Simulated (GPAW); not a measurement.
# AgRh (P-6m2) in GPAW: equation of state with r2SCAN

Aim: the equation of state of AgRh with r2SCAN.

Program: GPAW 26.7.0. These are calculated values, not measurements. Logs are shortened: lines on timing, memory, paths and dates and some standing lists are left out, and cuts for length are marked. The log counts tension as positive stress, the text compression.

## Step 1: The crystal as given

Symmetry: P-6m2, No. 187, hexagonal system. The conventional cell has a = 2.778 Å, b = 2.778 Å, c = 4.809 Å, α = 90.00°, β = 90.00°, γ = 120.00°. Ag (site symmetry -6m2) is surrounded by 6 Ag at 2.78 Å and 6 Rh at 2.89 Å. Rh (site symmetry -6m2) has 6 Rh at 2.78 Å and 6 Ag at 2.89 Å as nearest neighbours.

The cell comes from a database or a generator and needn't be the stable form of this composition.

## Step 2: Equation of state, r2SCAN

run.py

```python
from ase import Atoms
from ase.eos import EquationOfState
from ase.io import Trajectory
from ase.units import GPa
from ase.parallel import parprint
from gpaw import GPAW, PW

atoms = Atoms(['Ag', 'Rh'],
              cell=[[2.7775881998, 0.0, 0.0],
                    [-1.3887940999, 2.4054619423, 0.0],
                    [0.0, 0.0, 4.808602]],
              scaled_positions=[[0.0, 0.0, 0.5],
                                [0.6666666667, 0.3333333333, 0.0]],
              pbc=True)

traj = Trajectory('eos.traj', 'w')
volumes, energies = [], []
for x in [0.94, 0.96, 0.98, 1.0, 1.02, 1.04, 1.06]:
    a = atoms.copy()
    a.set_cell(atoms.cell * x**(1 / 3), scale_atoms=True)
    calc = GPAW(mode=PW(600),
                xc='MGGA_X_R2SCAN+MGGA_C_R2SCAN',
                kpts={'size': (9, 9, 5), 'gamma': True},
                occupations={'name': 'fermi-dirac', 'width': 0.05},
                nbands=29,
                convergence={'density': 1e-05, 'energy': 1e-05},
                maxiter=150,
                txt=f'eos-{x:.2f}.txt')
    a.calc = calc
    energies.append(a.get_potential_energy(force_consistent=True))
    volumes.append(a.get_volume())
    p = -a.get_stress()[:3].mean() / GPa
    calc.write(f'eos-{x:.2f}.gpw')
    traj.write(a)
    parprint(f'{x:.2f} {volumes[-1]:10.4f} A^3 {energies[-1]:14.6f} eV {p:9.3f} GPa', flush=True)

v0, e0, B = EquationOfState(volumes, energies, eos='birchmurnaghan').fit()
parprint(f'V0 = {v0:.4f} A^3, E0 = {e0:.6f} eV, B0 = {B / GPa:.2f} GPa')
```

Potentials or basis: GPAW PAW data sets (gpaw-data 1.2.1), pw.

Launch:

```sh
OMP_NUM_THREADS=1 mpirun -n 4 gpaw python run.py
```

The program printed:

```text
__  _  _
 | _ |_)|_||  |
 |__||  | ||/\| - 26.7.0

Input parameters:
  mode=PW(ecut=600.0),
  convergence={'density': 1e-05, 'energy': 1e-05},
  kpts=MonkhorstPack(size=(9, 9, 5), gamma=True),
  maxiter=150,
  nbands=29,
  occupations=Occupations(name='fermi-dirac', width=0.05),
  xc=XC(name='MGGA_X_R2SCAN+MGGA_C_R2SCAN')

Diagonalizing LCAO Hamiltonian
Converting LCAO to pw mode

       Ag

           Rh

Atoms  # Å, Bohr magnetons
|   | symbol |        x |        y |        z |    initial magnetic moments |
|---|--------|----------|----------|----------|-----------------------------|
| 0 |     Ag | 0.000000 | 0.000000 | 2.371806 | ( 0.0000,  0.0000,  0.0000) |
| 1 |     Rh | 1.370024 | 0.790984 | 0.000000 | ( 0.0000,  0.0000,  0.0000) |

Unit cell  # Å
| periodic |         x |        y |        z |  lengths |     angles |
|----------|-----------|----------|----------|----------|------------|
|      yes |  2.740049 | 0.000000 | 0.000000 | 2.740049 |  90.000000 |
|      yes | -1.370024 | 2.372952 | 0.000000 | 2.740049 |  90.000000 |
|      yes |  0.000000 | 0.000000 | 4.743613 | 4.743613 | 120.000000 |

Number of symmetries: 12
Symmetry operations  # r_c * U_cc + t_c -> r_c
|    | kind |            matrix            |
|----|------|------------------------------|
|  0 |  σ   |  1, 1, 0,  0,-1, 0,  0, 0, 1 |
|  1 |  C2  |  1, 1, 0,  0,-1, 0,  0, 0,-1 |
|  2 |  E   |  1, 0, 0,  0, 1, 0,  0, 0, 1 |
|  3 |  σ   |  1, 0, 0,  0, 1, 0,  0, 0,-1 |
|  4 |  C3  |  0, 1, 0, -1,-1, 0,  0, 0, 1 |
|  5 |  S3  |  0, 1, 0, -1,-1, 0,  0, 0,-1 |
|  6 |  σ   |  0,-1, 0, -1, 0, 0,  0, 0, 1 |
|  7 |  C2  |  0,-1, 0, -1, 0, 0,  0, 0,-1 |
|  8 |  σ   | -1, 0, 0,  1, 1, 0,  0, 0, 1 |
|  9 |  C2  | -1, 0, 0,  1, 1, 0,  0, 0,-1 |
| 10 |  C3  | -1,-1, 0,  1, 0, 0,  0, 0, 1 |
| 11 |  S3  | -1,-1, 0,  1, 0, 0,  0, 0,-1 |

BZ-sampling:
  Number of BZ points: 405
  Number of IBZ points: 36

  Monkhorst-Pack size: [9, 9, 5]
  Monkhorst-Pack shift: [0, 0, 0]

K-points  # in reciprocal-cell coordinates
|     |                                coordinates |     weight |
|-----|--------------------------------------------|------------|
|   0 | (  0.00000000,   0.00000000,   0.00000000) | 0.00246914 |
|   1 | (  0.00000000,   0.00000000,   0.20000000) | 0.00493827 |
|   2 | (  0.00000000,   0.00000000,   0.40000000) | 0.00493827 |
|   3 | (  0.11111111,   0.00000000,   0.00000000) | 0.01481481 |
|   4 | (  0.11111111,   0.00000000,   0.20000000) | 0.02962963 |
|   5 | (  0.11111111,   0.00000000,   0.40000000) | 0.02962963 |
|   6 | (  0.22222222,  -0.11111111,   0.00000000) | 0.01481481 |
|   7 | (  0.22222222,  -0.11111111,   0.20000000) | 0.02962963 |
|   8 | (  0.22222222,  -0.11111111,   0.40000000) | 0.02962963 |
|   9 | (  0.22222222,   0.00000000,   0.00000000) | 0.01481481 |
| ... |                                            |            |
|  35 | (  0.44444444,   0.44444444,   0.40000000) | 0.02962963 |

Plane wave coefficients: 1051
Cutoff: 600.0 eV

Spin-components: 1 (collinear spins)
Bands:           29
Projectors:      12
Spin-degeneracy: 2
Datatype:        complex128

Parallelization:
  kpt:    4
  domain: 1
  band:   1

Density:
  Valence electrons: 32.0
  Components: 1
  Grid points: [16 16 27]
  Charge: 0.0  # |e|

Potential:
  Grid points: [16 16 27]

species:
  Ag:
    name:    Silver
    Z:       47.0
    valence: 17
    core:    30
    charge:  0.0  # [|e|]
    compensation charges:
      type: gauss
      rc: 0.40  # [Å]
      lmax: 2
    cutoffs:
      filter: 2.35  # [Å]
      core: 2.19  # [Å]
    projectors
    | kind |    occ | energy [eV] | rcut [Å] |
    |------|--------|-------------|----------|
    |   5s |  1.000 |      -4.401 |    1.286 |
    |   4p |  6.000 |     -58.577 |    1.328 |
    |   5p |  0.000 |      -0.738 |    1.328 |
    |   4d | 10.000 |      -7.446 |    1.180 |
    |    s |        |      22.811 |    1.286 |
    |    d |        |      19.766 |    1.180 |

    Using partial waves for Ag as LCAO basis

  Rh:
    name:    Rhodium
    Z:       45.0
    valence: 15
    core:    30
    charge:  0.0  # [|e|]
    compensation charges:
      type: gauss
      rc: 0.38  # [Å]
      lmax: 2
    cutoffs:
      filter: 2.48  # [Å]
      core: 2.35  # [Å]
    projectors
    | kind |    occ | energy [eV] | rcut [Å] |
    |------|--------|-------------|----------|
    |   5s |  1.000 |      -4.297 |    1.270 |
    |   4p |  6.000 |     -50.429 |    1.381 |
    |   5p |  0.000 |      -0.852 |    1.381 |
    |   4d |  8.000 |      -5.942 |    1.244 |
    |    s |        |      22.915 |    1.270 |
    |    d |        |      21.270 |    1.244 |

    Using partial waves for Rh as LCAO basis

Reference energy: -274732.473354  # eV

eigensolver:
  PPCG
  Converge bands: occupied
  niter=2

density mixing:
  MSR1-Mixer
  Pratt-step length: 0.05
  Maximum mixing coefficient: 0.75
  Old densities: 10
  SVD Regularization: 0.005
  Good broyden scale: 1.0
  Trust region scale: 1.0
  Backstep threshold: 4.0
  History deletion threshold: 6.0
  Fourier metric: weight=20.0, sigma=0.015

occupation numbers:
  Fermi-Dirac:
    width: 0.0500  # eV

poisson solver:
  ecut: 4800.0  # eV

xc functional:
  name: MGGA_X_R2SCAN+MGGA_C_R2SCAN with 2 nearest neighbor stencil

convergence criteria:
- Maximum integral of absolute [dens]ity change: 1e-05 electrons / valence electron
- Maximum [total energy] change in last 3 cyles: 1e-05 eV / valence electron
- Maximum integral of absolute [eigenst]ate change: 4e-08 eV^2 / valence electron
maximum number of iterations: 150

SCF iterations
|iter     | |      energy | eigst |  dens |
|---------|-|-------------|-------|-------|
|iter:   1| |  -43.504135 | -0.04 |       |
|iter:   2| |  -36.010699 | -1.62 | -1.21 |
|iter:   3| |  -35.845483 | -3.08 | -1.39 |
|iter:   4| |  -35.794137 | -3.58 | -1.51 |
|iter:   5| |  -35.722607 | -2.90 | -1.62 |
|iter:   6| |  -35.723645 | -3.11 | -2.03 |
|iter:   7| |  -35.723715 | -4.47 | -2.44 |
|iter:   8| |  -35.724215 | -4.24 | -2.64 |
|iter:   9| |  -35.724279 | -6.23 | -3.47 |
|iter:  10| |  -35.724275c| -7.14 | -3.93 |
|iter:  11| |  -35.724277c| -7.93c| -3.93 |
|iter:  12| |  -35.724276c| -7.89c| -4.22 |
|iter:  13| |  -35.724277c| -7.77c| -5.13c|

Converged in 13 steps
Energy contributions relative to reference atoms: (reference = -274732.473354)

Energy contributions:
  Kinetic:           4.700610
  Coulomb:          -6.349784
  Zero:             -0.027467
  External:          0.000000
  Xc:              -34.035576
  Entropy:          -0.024120
  Spinorbit:         0.000000
  ----------------------------
  Free energy:     -35.736337
  Extrapolated:    -35.724277

dipole moment: (-1.350478, -9.073392, -14.168390)  # |e|*Ang

Fermi level: 9.231
Eigenvalues  # (at kpt = [0.000, 0.000, 0.000])
| band index |      eig [eV] | occ [0-2] |
|------------|---------------|-----------|
|          0 |       -47.630 |     2.000 |
|        ... |               |           |
|          7 |         2.976 |     2.000 |
|          8 |         4.535 |     2.000 |
|          9 |         4.535 |     2.000 |
|         10 |         5.664 |     2.000 |
|         11 |         5.834 |     2.000 |
|         12 |         5.834 |     2.000 |
[... 8 lines left out ...]
|         21 |        29.302 |     0.000 |
|         22 |        32.492 |     0.000 |
|        ... |               |           |
|         28 |        35.650 |     0.000 |

No gap
No difference between direct/indirect transitions

Stress tensor  # eV/Ang^3
|         x |         y |         z |
|-----------|-----------|-----------|
| -0.011687 | -0.000000 |  0.000000 |
| -0.000000 | -0.011687 |  0.000000 |
|  0.000000 |  0.000000 | -0.010509 |

# Writing to eos-0.96.gpw (mode='')
```

Wall time 4.5 min (4 MPI ranks of AMD EPYC 7R43 (Zen 3), shared host); peak memory 0.68 GiB.

Results:

```yaml
Equilibrium_volume: "15.58 Å³/atom (rough: see the caveat)"
Bulk_modulus_at_fixed_shape_and_positions: 171 GPa (rough)
```

Energy against volume, from the lowest point:
| volume (Å³/atom) | energy (meV/atom) |
| --- | --- |
| 15.100 | 7.76 |
| 15.421 | 0.07 |
| 15.743 | 0.00 |
| 16.064 | 6.53 |
| 16.385 | 18.93 |
| 16.707 | 36.41 |
| 17.028 | 58.33 |

Caveat: the cell was scaled at fixed shape and fractional positions, which overstates the stiffness of a crystal with free parameters, most of all of layers and chains; the PAW data sets were made with another functional, which shifts forces and pressure a little.
